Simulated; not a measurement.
# CaGaAs: one candidate of a structure search

The task: take a trial cell of CaGaAs to zero force and stress.

Method: DFT PBE, scalar-relativistic, plane waves, PAW.

### 1 The starting structure

It takes space group P4/nmm (No. 129, tetragonal). The conventional cell has a = 4.152 Å, b = 4.152 Å, c = 6.985 Å, α = 90.00°, β = 90.00°, γ = 90.00°. Around Ca (site symmetry 4mm) lie 5 As at 3.04 to 3.07 Å and 4 Ga at 3.14 Å. Ga (site symmetry -4m2) is surrounded by 4 As at 2.60 Å and 4 Ga at 2.94 Å. As (site symmetry 4mm) is surrounded by 4 Ga at 2.60 Å and 5 Ca at 3.04 to 3.07 Å.

Structure file:

```
CELL_PARAMETERS angstrom
4.15192 0.00000 0.00000
0.00000 4.15192 0.00000
0.00000 0.00000 6.98486
ATOMIC_POSITIONS crystal
Ca 0.50000 0.00000 0.16253
Ca 0.00000 0.50000 0.83747
Ga 0.00000 0.00000 0.50000
Ga 0.50000 0.50000 0.50000
As 0.50000 0.00000 0.72372
As 0.00000 0.50000 0.27628
```

The cell is invented: species swapped into a database cell of NaCuSe (P4/nmm, No. 129), with Ca on the Na sites, Ga on the Cu sites and As on the Se sites. Its size is a rough estimate.

### 2 A first look at the guess

The input, input.yaml:

```yaml
crystal:
  lattice:
    - [4.15192383, 0.0, 0.0]
    - [0.0, 4.15192383, 0.0]
    - [0.0, 0.0, 6.98486191]
  atoms:
    - { symbol: Ca, position: [0.5, 0.0, 0.16253155] }
    - { symbol: Ca, position: [0.0, 0.5, 0.83746845] }
    - { symbol: Ga, position: [0.0, 0.0, 0.5] }
    - { symbol: Ga, position: [0.5, 0.5, 0.5] }
    - { symbol: As, position: [0.5, 0.0, 0.72371542] }
    - { symbol: As, position: [0.0, 0.5, 0.27628458] }
basis:
  ecutwfc: 420
kpoints:
  mp_grid: { grid: [4, 4, 4] }
hamiltonian:
  xc: pbe
scf:
  occupations: { method: gaussian, width: 0.1 }
  lower_state_search: "off"
output:
  forces: true
  stress: true
  eigenvalues: true
```

On the command line:

```sh
$ dft run input.yaml --threads 1 --pin off --max-ram 2048MiB --backend cpu --events-out ev --progress --plain --runs-dir out
```

The log of the run (excerpt; [...] marks lines left out):

```text
[...]
SCF converged after 8 iterations
Free energy (F): -20913.790644 eV
[...]
E sigma→0 (E₀):  -20913.779734 eV
Entropy (-TS):   -0.021819 eV (-3.637 meV/atom)
Fermi energy:    11.442375 eV
[...]
--- Forces (eV/Å), atoms counted from 1 ---
  atom   1  Ca     0.00000000     0.00000000    -0.41325958
  atom   2  Ca     0.00000000     0.00000000     0.41325958
  atom   3  Ga     0.00000000     0.00000000     0.00000000
  atom   4  Ga     0.00000000     0.00000000     0.00000000
  atom   5  As     0.00000000     0.00000000     1.33940203
  atom   6  As     0.00000000     0.00000000    -1.33940203
[...]
--- Stress (GPa, compression-positive) ---
       12.059826       0.000000       0.000000
        0.000000      12.059826       0.000000
        0.000000       0.000000      10.256037
  P = ⅓ Tr σ = 11.4586 GPa (114.586 kbar)
--- Band table (eV; the first three rows and the last of 18) ---
[...]
```

Wall time 6.9 s (1 thread of Arm Neoverse V2, shared host); peak memory 0.4 GiB.

Read-out: pressure 11.5 GPa, largest force 1.34 eV/Å, gap on this mesh none (metal). A guess like this is first relaxed loosely on the coarse mesh.

### 3 Coarse relaxation

Edit input.yaml of step 2 so:

```diff
@@ -25 +25,6 @@
   eigenvalues: true
+relax:
+  adjacent_minimum: "off"
+  f_tol: 0.04
+  max_steps: 70
+  cell: { stress_tol: 0.4 }
```

On the command line:

```sh
$ dft run input.yaml --threads 1 --pin off --max-ram 2048MiB --backend cpu --events-out ev --progress --plain --runs-dir out
```

The log of the run:

```text
Warning: RAYON_NUM_THREADS=1 ignored (pool sized by the plan → 1); use --threads N
Engine: dft, aarch64-unknown-linux-gnu
Pseudopotentials: kind: paw
Pseudopotential: Ca, paw, valence charge 10, recommended cutoff 420 eV (normal), Ca.paw
Pseudopotential: Ga, paw, valence charge 13, recommended cutoff 420 eV (normal), Ga.paw
Pseudopotential: As, paw, valence charge 15, recommended cutoff 420 eV (normal), As.paw
Functional definition: PBE
  parameter kappa = 0.804
  parameter beta = 0.06672455060314922
  exchange = pbe_x(kappa = kappa, mu = beta*pi^2/3)
  correlation = pbe_c(beta = beta)
Crystal: 6 atoms, lattice volume = 120.408 Å³
Basis set: ecut = 420 eV, 2327 PW (Γ), exchange–correlation on 60×60×96 points (8 copies of the dense FFT grid, shifted against one another)
Bands: 46, of which v1, the nominal top of the filled ones, is band 38 counted from 1 (37 counted from 0)
Symmetry: 16 space group operations
Space group: P4/nmm (ITA 129), of the structure as read, at distance tolerance 4.9e-5 Å
k-points: 18 of 64
Non-local potential: Ca, projectors of the file, l = 0: 3, l = 1: 2, l = 2: 2
Non-local potential: Ga, projectors of the file, l = 0: 2, l = 1: 2, l = 2: 3, l = 3: 1
Non-local potential: As, projectors of the file, l = 0: 2, l = 1: 2, l = 2: 3, l = 3: 1
PAW form: soft (Blöchl's): semilocal exchange-correlation on the pseudo side does not see the compensation charge
PAW one-centre angular grid: Ca, 110 points (default); XC on 64 Gauss nodes
PAW one-centre angular grid: Ga, 590 points (default); XC on 64 Gauss nodes
PAW one-centre angular grid: As, 590 points (default); XC on 64 Gauss nodes
Initial density: superposition of atomic densities (neutral atoms: chi_scale 0, normalization atom), corrected by the library's trained network
Initial wavefunctions: pseudopotential atomic-orbital guess
Functional: x = pbe(κ = 0.804, μ = 0.2195149727645171), c = pbe(β = 0.06672455060314922)
SCF iter   1: F=—  HF=-20913.794909 eV  |F-HF|=—  |Δ(HF+E_count)|=         —  Δρ=3.64e-3  dr2=2.58e-2  ethr=1.77e-3  ⟨swp⟩=8.9  Hψ=3531  notcnv=0
preconditioner: auto → Kerker (q_TF=auto, 2.527 Å⁻¹)  [metal: Δε(μ)=0.004 eV  Ē_g=15.394 eV  σ=0.100 eV  W_gap=0.02  n_scr=36 (ndim 8)  ℏωp=24.4 eV  f_vac=0.000  D(μ)=4.36/eV (n_scr^D=36)]
SCF iter   2: F=—  HF=-20913.792470 eV  |F-HF|=—  |Δ(HF+E_count)|=   2.44e-3  Δρ=2.41e-3  dr2=1.36e-2  ethr=3.39e-5  ⟨swp⟩=1.6  Hψ=1000  notcnv=0
SCF iter   3: F=—  HF=-20913.790760 eV  |F-HF|=—  |Δ(HF+E_count)|=   1.71e-3  Δρ=6.48e-4  dr2=1.02e-3  ethr=1.78e-5  ⟨swp⟩=2.0  Hψ=973  notcnv=0
SCF iter   4: F=—  HF=-20913.790752 eV  |F-HF|=—  |Δ(HF+E_count)|=   7.52e-6  Δρ=3.10e-4  dr2=2.21e-4  ethr=1.34e-6  ⟨swp⟩=2.0  Hψ=1440  notcnv=0
SCF iter   5: F=—  HF=-20913.790673 eV  |F-HF|=—  |Δ(HF+E_count)|=   7.89e-5  Δρ=1.25e-4  dr2=4.18e-5  ethr=2.91e-7  ⟨swp⟩=2.0  Hψ=1441  notcnv=0
SCF iter   6: F=—  HF=-20913.790645 eV  |F-HF|=—  |Δ(HF+E_count)|=   2.80e-5  Δρ=4.68e-5  dr2=7.26e-6  ethr=5.50e-8  ⟨swp⟩=2.0  Hψ=1143  notcnv=0
SCF iter   7: F=—  HF=-20913.790644 eV  |F-HF|=—  |Δ(HF+E_count)|=   9.19e-7  Δρ=2.65e-5  dr2=8.20e-7  ethr=9.55e-9  ⟨swp⟩=2.0  Hψ=1445  notcnv=0
SCF iter   8: F=-20913.790644 eV  HF=-20913.790644 eV  |F-HF|=2.19e-8  |Δ(HF+E_count)|=   4.71e-7  Δρ=7.69e-6  dr2=8.90e-8  ethr=1.32e-10  ⟨swp⟩=7.8  Hψ=3944  notcnv=0
SCF 1 converged in 8 iterations: F = -20913.790644 eV  dr2 = 8.90e-8
relax step   1: F+E_penalty+E_count = -20913.79064386 eV  Δ(F+E_penalty+E_count) = +0.000e0 eV  max|allowed force component| = 1.339e0 eV/Å  Δτ_max = 0.0000 Å  P = +11.459 GPa  Ω = 120.408 Å³  (8 SCF iters, dr2 threshold 1.00e-7 eV, accepted)
Crystal: 6 atoms, lattice volume = 136.613 Å³
Basis set: ecut = 420 eV, 2633 PW (Γ), exchange–correlation on 60×60×96 points (8 copies of the dense FFT grid, shifted against one another)
Initial density: handed on by an earlier stage of this run
Initial wavefunctions: those handed on with the density
iter 1 solved again at ethr=9.19e-4 eV; its pass at ethr=3.10e-3 eV (dr2=6.98e-1 eV) is discarded
SCF iter   1: F=—  HF=-20914.774090 eV  |F-HF|=—  |Δ(HF+E_count)|=         —  Δρ=1.15e-2  dr2=7.02e-1  ethr=9.19e-4  ⟨swp⟩=1.0  Hψ=4855  notcnv=0
preconditioner: auto → Kerker (q_TF=auto, 2.474 Å⁻¹)  [metal: Δε(μ)=0.090 eV  Ē_g=15.209 eV  σ=0.100 eV  W_gap=0.42  n_scr=36 (ndim 8)  ℏωp=22.9 eV  f_vac=0.000  D(μ)=1.92/eV (n_scr^D=6)]
SCF iter   2: F=—  HF=-20914.673630 eV  |F-HF|=—  |Δ(HF+E_count)|=   1.00e-1  Δρ=6.62e-3  dr2=2.65e-1  ethr=9.19e-4  ⟨swp⟩=2.9  Hψ=1028  notcnv=0
preconditioner: auto → Resta (q_TF=auto, 2.474 Å⁻¹)  ε∞=3.3  [insulator: Δε(μ)=0.160 eV  Ē_g=15.114 eV  σ=0.100 eV  W_gap=0.56  n_scr=36 (ndim 8)  ℏωp=22.9 eV  f_vac=0.000  D(μ)=1.47/eV (n_scr^D=2)  ε∞_Penn≈3.3]
SCF iter   3: F=—  HF=-20914.629134 eV  |F-HF|=—  |Δ(HF+E_count)|=   4.45e-2  Δρ=2.90e-3  dr2=1.33e-2  ethr=3.48e-4  ⟨swp⟩=3.3  Hψ=1734  notcnv=0
SCF iter   4: F=—  HF=-20914.618622 eV  |F-HF|=—  |Δ(HF+E_count)|=   1.05e-2  Δρ=9.28e-4  dr2=8.62e-4  ethr=1.75e-5  ⟨swp⟩=2.0  Hψ=1551  notcnv=0
SCF iter   5: F=—  HF=-20914.618672 eV  |F-HF|=—  |Δ(HF+E_count)|=   5.05e-5  Δρ=2.16e-4  dr2=1.20e-4  ethr=1.13e-6  ⟨swp⟩=2.0  Hψ=1462  notcnv=0
SCF iter   6: F=—  HF=-20914.618548 eV  |F-HF|=—  |Δ(HF+E_count)|=   1.24e-4  Δρ=1.50e-4  dr2=2.98e-5  ethr=1.58e-7  ⟨swp⟩=2.1  Hψ=1465  notcnv=0
SCF iter   7: F=—  HF=-20914.618541 eV  |F-HF|=—  |Δ(HF+E_count)|=   7.55e-6  Δρ=3.23e-5  dr2=1.86e-6  ethr=3.92e-8  ⟨swp⟩=2.0  Hψ=1182  notcnv=0
SCF iter   8: F=-20914.618540 eV  HF=-20914.618540 eV  |F-HF|=2.51e-7  |Δ(HF+E_count)|=   1.98e-7  Δρ=1.42e-5  dr2=4.44e-7  ethr=7.89e-10  ⟨swp⟩=9.4  Hψ=3968  notcnv=0
SCF 2 converged in 8 iterations: F = -20914.618540 eV  dr2 = 4.44e-7
relax step   2: F+E_penalty+E_count = -20914.61854019 eV  Δ(F+E_penalty+E_count) = -8.279e-1 eV  max|allowed force component| = 6.662e-1 eV/Å  Δτ_max = 0.0621 Å  P = +2.852 GPa  Ω = 136.613 Å³  energy of the carried Pulay correction = -2.745e-3 eV  (8 SCF iters, dr2 threshold 6.00e-7 eV, accepted)
Crystal: 6 atoms, lattice volume = 142.496 Å³
Basis set: ecut = 420 eV, 2817 PW (Γ), exchange–correlation on 60×60×96 points (8 copies of the dense FFT grid, shifted against one another)
iter 1 solved again at ethr=3.45e-4 eV; its pass at ethr=3.10e-3 eV (dr2=2.62e-1 eV) is discarded
SCF iter   1: F=—  HF=-20914.839837 eV  |F-HF|=—  |Δ(HF+E_count)|=         —  Δρ=7.72e-3  dr2=2.62e-1  ethr=3.45e-4  ⟨swp⟩=1.0  Hψ=4756  notcnv=0
preconditioner: auto → Kerker (q_TF=auto, 2.457 Å⁻¹)  [metal: Δε(μ)=0.044 eV  Ē_g=12.154 eV  σ=0.100 eV  W_gap=0.25  n_scr=36 (ndim 8)  ℏωp=19.7 eV  f_vac=0.000  D(μ)=4.29/eV (n_scr^D=36)]
SCF iter   2: F=—  HF=-20914.807404 eV  |F-HF|=—  |Δ(HF+E_count)|=   3.24e-2  Δρ=4.29e-3  dr2=9.98e-2  ethr=3.45e-4  ⟨swp⟩=1.9  Hψ=912  notcnv=0
SCF iter   3: F=—  HF=-20914.795624 eV  |F-HF|=—  |Δ(HF+E_count)|=   1.18e-2  Δρ=1.71e-3  dr2=6.04e-3  ethr=1.31e-4  ⟨swp⟩=2.1  Hψ=1597  notcnv=0
SCF iter   4: F=—  HF=-20914.791822 eV  |F-HF|=—  |Δ(HF+E_count)|=   3.80e-3  Δρ=6.98e-4  dr2=1.18e-3  ethr=7.95e-6  ⟨swp⟩=2.0  Hψ=1479  notcnv=0
SCF iter   5: F=—  HF=-20914.791705 eV  |F-HF|=—  |Δ(HF+E_count)|=   1.16e-4  Δρ=2.04e-4  dr2=2.97e-4  ethr=1.55e-6  ⟨swp⟩=2.0  Hψ=1473  notcnv=0
SCF iter   6: F=—  HF=-20914.791613 eV  |F-HF|=—  |Δ(HF+E_count)|=   9.28e-5  Δρ=1.44e-4  dr2=6.21e-5  ethr=3.91e-7  ⟨swp⟩=2.0  Hψ=1473  notcnv=0
SCF iter   7: F=—  HF=-20914.791603 eV  |F-HF|=—  |Δ(HF+E_count)|=   9.45e-6  Δρ=7.17e-5  dr2=6.92e-6  ethr=8.17e-8  ⟨swp⟩=2.0  Hψ=1199  notcnv=0
SCF iter   8: F=-20914.791601 eV  HF=-20914.791601 eV  |F-HF|=1.33e-7  |Δ(HF+E_count)|=   1.75e-6  Δρ=1.43e-5  dr2=5.33e-7  ethr=7.89e-10  ⟨swp⟩=6.4  Hψ=4399  notcnv=0
SCF 3 converged in 8 iterations: F = -20914.791601 eV  dr2 = 5.33e-7
relax step   3: F+E_penalty+E_count = -20914.79160126 eV  Δ(F+E_penalty+E_count) = -1.731e-1 eV  max|allowed force component| = 4.939e-1 eV/Å  Δτ_max = 0.0979 Å  P = +0.753 GPa  Ω = 142.496 Å³  energy of the carried Pulay correction = -3.658e-3 eV  (8 SCF iters, dr2 threshold 6.00e-7 eV, accepted)
[... from here on, the SCF cycles and remarks between the steps are left out ...]
relax step   4: F+E_penalty+E_count = -20915.00058906 eV  Δ(F+E_penalty+E_count) = -2.090e-1 eV  max|allowed force component| = 1.168e-1 eV/Å  Δτ_max = 0.1950 Å  P = -0.705 GPa  Ω = 147.073 Å³  energy of the carried Pulay correction = -4.341e-3 eV  (9 SCF iters, dr2 threshold 6.00e-7 eV, accepted)
relax step   5: F+E_penalty+E_count = -20915.15789369 eV  Δ(F+E_penalty+E_count) = -1.573e-1 eV  max|allowed force component| = 3.769e-1 eV/Å  Δτ_max = 0.1596 Å  P = -1.620 GPa  Ω = 147.874 Å³  energy of the carried Pulay correction = -4.458e-3 eV  (8 SCF iters, dr2 threshold 6.00e-7 eV, accepted)
relax step   6: F+E_penalty+E_count = -20915.26692942 eV  Δ(F+E_penalty+E_count) = -1.090e-1 eV  max|allowed force component| = 4.019e-1 eV/Å  Δτ_max = 0.0195 Å  P = -0.465 GPa  Ω = 142.865 Å³  energy of the carried Pulay correction = -3.714e-3 eV  (7 SCF iters, dr2 threshold 6.00e-7 eV, accepted)
relax step   7: F+E_penalty+E_count = -20915.30984100 eV  Δ(F+E_penalty+E_count) = -4.291e-2 eV  max|allowed force component| = 9.675e-2 eV/Å  Δτ_max = 0.1000 Å  P = +0.333 GPa  Ω = 140.313 Å³  energy of the carried Pulay correction = -3.324e-3 eV  (8 SCF iters, dr2 threshold 6.00e-7 eV, accepted)
relax step   8: F+E_penalty+E_count = -20915.31456788 eV  Δ(F+E_penalty+E_count) = -4.727e-3 eV  max|allowed force component| = 1.467e-2 eV/Å  Δτ_max = 0.0224 Å  P = +0.120 GPa  Ω = 141.128 Å³  energy of the carried Pulay correction = -3.449e-3 eV  (8 SCF iters, dr2 threshold 5.85e-7 eV, accepted)
relax step   9: F+E_penalty+E_count = -20915.33347383 eV  Δ(F+E_penalty+E_count) = -1.891e-2 eV  max|allowed force component| = 1.553e-2 eV/Å  Δτ_max = 0.0000 Å  P = +0.352 GPa  Ω = 141.128 Å³  stress off target by 7.60e-1 GPa  SCF on the basis re-selected at this cell (its energy is not comparable with the rows above)  (7 SCF iters)
relax step  10: F+E_penalty+E_count = -20915.33674088 eV  Δ(F+E_penalty+E_count) = -3.267e-3 eV  max|allowed force component| = 1.228e-2 eV/Å  Δτ_max = 0.0075 Å  P = -0.014 GPa  Ω = 142.620 Å³  energy of the carried Pulay correction = -2.022e-4 eV  (6 SCF iters, dr2 threshold 6.00e-7 eV, accepted)
iter 1 solved again at ethr=1.29e-6 eV; its pass at ethr=3.10e-3 eV (dr2=9.77e-4 eV) is discarded
SCF iter   1: F=—  HF=-20915.336374 eV  |F-HF|=—  |Δ(HF+E_count)|=         —  Δρ=1.93e-4  dr2=1.50e-6  ethr=1.29e-6  ⟨swp⟩=2.6  Hψ=5071  notcnv=0
eigensolver tolerance schedule: the retry pair's looser diagonalisation over-reported the residual by 652.35 of it (diagonalisation noise at 0.37 of the residual, at the tolerance the schedule requests for it); recorded, not acted on — ethr = c·dr2/N_el stays at c = 1.0e-1
preconditioner: auto → Kerker (q_TF=auto, 2.457 Å⁻¹)  [metal: Δε(μ)=0.026 eV  Ē_g=15.000 eV  σ=0.100 eV  W_gap=0.15  n_scr=38 (ndim 8)  ℏωp=22.4 eV  f_vac=0.000  D(μ)=5.31/eV (n_scr^D=38)]
SCF iter   2: F=—  HF=-20915.336781 eV  |F-HF|=—  |Δ(HF+E_count)|=   4.07e-4  Δρ=9.80e-5  dr2=4.61e-7  ethr=1.97e-9  ⟨swp⟩=2.2  Hψ=1493  notcnv=0
SCF iter   3: F=—  HF=-20915.336914 eV  |F-HF|=—  |Δ(HF+E_count)|=   1.33e-4  Δρ=1.54e-5  dr2=4.78e-8  ethr=6.06e-10  ⟨swp⟩=2.0  Hψ=1170  notcnv=0
SCF iter   4: F=—  HF=-20915.336917 eV  |F-HF|=—  |Δ(HF+E_count)|=   2.91e-6  Δρ=4.00e-6  dr2=1.35e-8  ethr=6.29e-11  ⟨swp⟩=2.0  Hψ=1119  notcnv=0
SCF iter   5: F=-20915.336917 eV  HF=-20915.336917 eV  |F-HF|=1.07e-8  |Δ(HF+E_count)|=   1.32e-7  Δρ=1.31e-6  dr2=2.33e-9  ethr=5.05e-12  ⟨swp⟩=5.2  Hψ=3018  notcnv=0
SCF 11 converged in 5 iterations: F = -20915.336917 eV  dr2 = 2.33e-9
relax step  11: F+E_penalty+E_count = -20915.33691710 eV  Δ(F+E_penalty+E_count) = -1.762e-4 eV  max|allowed force component| = 1.224e-2 eV/Å  Δτ_max = 0.0000 Å  P = -0.017 GPa  Ω = 142.620 Å³  stress off target by 7.11e-2 GPa  SCF on the basis re-selected at this cell (its energy is not comparable with the rows above)  (5 SCF iters)
basis re-selected at this cell: Δ(F+E_penalty+E_count) = -1.762e-4 eV, ΔP = -0.002 GPa vs the last step (what re-selecting the basis moved, of the pressure what is left beyond the Pulay correction that the steps carried, after the strain that the cell walked since its last selection, with what the two solves' SCF thresholds leave and, on support functions, any second-order correction that the steps lacked; it is no measure of the basis error at this ecutwfc). This SCF's stress stands 7.11e-2 GPa from its target on what of the cell is left free (relax.cell.stress_tol is 4.00e-1 GPa) and its largest allowed force component is 1.22e-2 eV/Å (relax.f_tol is 4.00e-2 eV/Å): within both
SCF converged after 5 iterations
Free energy (F): -20915.336917 eV
Harris-Foulkes:  -20915.336917 eV  (|F-HF|=1.07e-8)
Internal energy: -20915.310380 eV  (E = F + TS)
E sigma→0 (E₀):  -20915.323648 eV
Entropy (-TS):   -0.026537 eV (-4.423 meV/atom)
Fermi energy:    8.349510 eV
--- Per-component energies (eV) ---
  E_band       = -857.018094
  E_kinetic    = 991.841886
  E_local      = -9030.130506  (includes V_loc(G=0)·N_el)
  E_nonlocal   = -371.339756
  E_hartree    = 4321.687216
  E_xc         = -572.484629
  E_vxc        = -618.020621  (∫ρ·V_xc dr)
  E_paw        = -9355.958987  (= ΣΔE_a)
  E_vpaw       = -472.744317  (= ΣTr[D̂ρ^β])
  E_aug_tail   = -0.000203  (compensation charges beyond the density's cutoff)
  E_ewald      = -6898.925402
  E_smearing   = -0.026537  (= −TS)
  E_closure    = 0.000000  (closes the sum)
  Σ components = -20915.336917   (vs F -20915.336917, Δ=0.00e0)
--- Forces (eV/Å), atoms counted from 1 ---
  atom   1  Ca     0.00000000     0.00000000    -0.00490219
  atom   2  Ca     0.00000000     0.00000000     0.00490219
  atom   3  Ga     0.00000000     0.00000000     0.00000000
  atom   4  Ga     0.00000000     0.00000000     0.00000000
  atom   5  As     0.00000000     0.00000000     0.01224453
  atom   6  As     0.00000000     0.00000000    -0.01224453
  max |Σ_I F_I| component: 1.56e-17 eV/Å
--- Stress (GPa, compression-positive) ---
       -0.060381       0.000000       0.000000
        0.000000      -0.060381       0.000000
        0.000000       0.000000       0.071095
  P = ⅓ Tr σ = -0.0166 GPa (-0.166 kbar)
--- Band table (eV; the first three rows and the last of 18) ---
  k-point 0: bands = ["-32.2247", "-32.2158", "-26.3132", "-26.3128", "-26.2884", "-26.2884", "-26.2882", "-26.2882", "-26.2376", "-26.2375", "-26.2298", "-26.2298", "-13.3521", "-13.2975", "-13.2355", "-13.2355", "-13.2033", "-13.2033", "-6.5801", "-6.5100", "-6.4836", "-6.4436", "-6.4436", "-6.3561", "-6.3561", "-6.3429", "-6.3095", "-6.2263", "-2.4996", "-1.7354", "0.9534", "5.9101", "6.7558", "6.9977", "6.9977", "7.1327", "8.1073", "8.1073", "9.6116", "9.6116", "9.8767", "10.1156", "10.1985", "11.9463", "12.1529", "12.3758"]
  k-point 1: bands = ["-32.2247", "-32.2158", "-26.3132", "-26.3128", "-26.2884", "-26.2884", "-26.2882", "-26.2882", "-26.2376", "-26.2375", "-26.2298", "-26.2298", "-13.3515", "-13.2981", "-13.2355", "-13.2355", "-13.2033", "-13.2033", "-6.5801", "-6.5099", "-6.4836", "-6.4436", "-6.4436", "-6.3561", "-6.3561", "-6.3429", "-6.3095", "-6.2263", "-2.4210", "-1.8514", "1.0169", "5.5634", "6.7740", "6.9979", "6.9979", "7.7954", "8.0321", "8.0321", "9.4194", "9.8765", "9.8765", "9.8996", "10.8522", "11.9159", "11.9159", "11.9537"]
  k-point 2: bands = ["-32.2247", "-32.2158", "-26.3132", "-26.3128", "-26.2884", "-26.2884", "-26.2883", "-26.2883", "-26.2376", "-26.2375", "-26.2298", "-26.2298", "-13.3509", "-13.2988", "-13.2355", "-13.2355", "-13.2033", "-13.2033", "-6.5801", "-6.5099", "-6.4835", "-6.4436", "-6.4436", "-6.3561", "-6.3561", "-6.3429", "-6.3095", "-6.2263", "-2.2912", "-2.0167", "1.0798", "5.3308", "6.7930", "6.9982", "6.9982", "7.9682", "7.9682", "8.9352", "8.9858", "9.2014", "10.2272", "10.2272", "11.3474", "11.4396", "11.4396", "11.9615"]
  k-point 17: bands = ["-32.2160", "-32.2160", "-26.3128", "-26.3128", "-26.2886", "-26.2886", "-26.2884", "-26.2884", "-26.2372", "-26.2372", "-26.2287", "-26.2287", "-13.3147", "-13.3147", "-13.2853", "-13.2853", "-13.2385", "-13.2385", "-6.5079", "-6.5079", "-6.4693", "-6.4693", "-6.3849", "-6.3849", "-6.3468", "-6.3468", "-6.3193", "-6.3193", "-1.2926", "-1.2926", "2.9451", "2.9451", "5.1018", "5.1018", "5.5838", "5.5838", "7.9276", "7.9276", "8.8177", "8.8177", "9.1483", "9.1483", "12.3995", "12.3995", "12.7997", "12.7997"]
--- Relaxed structure (9 steps of the walk, 9 accepted, 2 SCFs on fresh bases) ---
  F+E_penalty+E_count = -20915.33691710 eV   max|allowed force component| = 1.224e-2 eV/Å   (the final SCF, on the basis selected at the relaxed cell)
  cell:  # Å, volume = 142.6201 Å³
    - [4.179317628803951, -4.109071713582587e-33, 0.0]
    - [-2.813600828512215e-33, 4.179317628803951, 0.0]
    - [0.0, 0.0, 8.16525985066017]
  atoms:
    - { symbol: Ca, position: [0.49999999999999994, -2.415960778118813e-35, 0.15985197052683933] }
    - { symbol: Ca, position: [-2.2589233275410916e-34, 0.49999999999999994, 0.8401480294731606] }
    - { symbol: Ga, position: [5.24263488851783e-34, -2.524679013134162e-35, 0.49999999999999994] }
    - { symbol: Ga, position: [0.49999999999999994, 0.49999999999999994, 0.49999999999999994] }
    - { symbol: As, position: [0.49999999999999994, -6.14862018031238e-35, 0.7868231037846997] }
    - { symbol: As, position: [-3.106925560660796e-34, 0.49999999999999994, 0.21317689621530056] }
```

Run time: 92 s. Hardware: 1 thread of Arm Neoverse V2, shared host; peak memory 0.45 GiB.

Relaxation path:

| step | energy from step 1 (eV/cell) | largest force component (eV/Å) | pressure (GPa) | volume (Å³) |
| --- | --- | --- | --- | --- |
| 1 | 0.0000 | 1.3394 | 11.46 | 120.41 |
| 2 | -0.8279 | 0.6662 | 2.85 | 136.61 |
| 3 | -1.0010 | 0.4939 | 0.75 | 142.50 |
| 4 | -1.2099 | 0.1168 | -0.70 | 147.07 |
| 5 | -1.3672 | 0.3769 | -1.62 | 147.87 |
| 6 | -1.4763 | 0.4019 | -0.46 | 142.86 |
| 7 | -1.5192 | 0.0968 | 0.33 | 140.31 |
| 8 | -1.5239 | 0.0147 | 0.12 | 141.13 |
| 9 | -1.5428 | 0.0155 | 0.35 | 141.13 |
| 10 | -1.5461 | 0.0123 | -0.01 | 142.62 |
| 11 | -1.5463 | 0.0122 | -0.02 | 142.62 |

Step 1 is the start. Steps 9, 11 each repeat the geometry before them on a plane-wave basis chosen anew, so the energy can jump there without any move.

|  | before | after | change |
| --- | --- | --- | --- |
| a (Å) | 4.152 | 4.179 | +0.7 % |
| b (Å) | 4.152 | 4.179 | +0.7 % |
| c (Å) | 6.985 | 8.165 | +16.9 % |
| volume (Å³/atom) | 20.07 | 23.77 | +18.4 % |
| shortest distance (Å) | 2.598 | 2.955 | +13.7 % |
| space group (0.01 Å) | P4/nmm | P4/nmm | same |

Forces and stress were held to the start's 16 operations: a distortion of lower symmetry was not tested.

(Continued in part 2 of 2.)
